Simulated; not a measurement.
## IrRu under changes of volume

One of the cells (13.924 Å³/atom); the others are scaled copies at fixed shape and fractional positions:

```
CELL_PARAMETERS angstrom
2.72491 0.00000 0.00000
-1.36246 2.35984 0.00000
0.00000 0.00000 4.33070
ATOMIC_POSITIONS crystal
Ir 0.00000 0.00000 0.50000
Ru 0.66667 0.33333 0.00000
```

The cell comes from a database or a generator and needn't be the stable form of this composition.

```yaml
Program: an electronic-structure code
Functional: PBE0
Potentials_or_basis: built-in PAW
Cutoff: "420 eV (not typed: the program's choice for these potentials)"
k_mesh: 6 × 6 × 4
Occupations: fermi-dirac, width 0.05 eV
Spin: no spin polarisation
```

| volume (Å³/atom) | energy over the lowest point (meV/atom) | pressure (GPa) |
| --- | --- | --- |
| 13.089 | 28.73 | 17.5 |
| 13.367 | 6.68 | 8.1 |
| 13.645 | 0.00 | -0.2 |
| 13.924 | 6.93 | -7.6 |
| 14.202 | ? | ? |
| 14.481 | 55.55 | -19.9 |
| 14.759 | 94.61 | -25.0 |

Task: What does the run at 14.202 Å³/atom give?

Result: Energy over the lowest point 25.90 meV/atom; pressure -14.1 GPa.

Worked out: A Birch-Murnaghan fit of order 3 (a polynomial in V^(-2/3)) to the other rows has its minimum at 13.64 Å³/atom with B0 = V·E''(V) = 385 GPa and B' = 5.0 at fixed shape and positions, which overstates the stiffness. It gives 25.86 meV/atom at 14.202 Å³/atom, against the run's 25.90, and -dE/dV = -14.1 GPa, against -14.1.

Energies are extrapolated to zero smearing.

Caveats: all runs use coarse meshes; the PAW data sets come from PBE, with cores solved anew for the run's functional, which leaves a small shift of forces and pressure; the thresholds are loose for stress.

Run times: 7 timed runs behind this (PBE0 single point; inputs of 2 atoms) needed 33 to 42 s of wall time each (median 37 s), on 2 threads of Intel Xeon at 2.7 GHz. Launch command: `dft run input.yaml --threads 2 --pin off --max-ram 5632MiB --backend cpu --events-out ev --progress --plain --runs-dir out`. The hosts were shared with other jobs. The program was a development build.
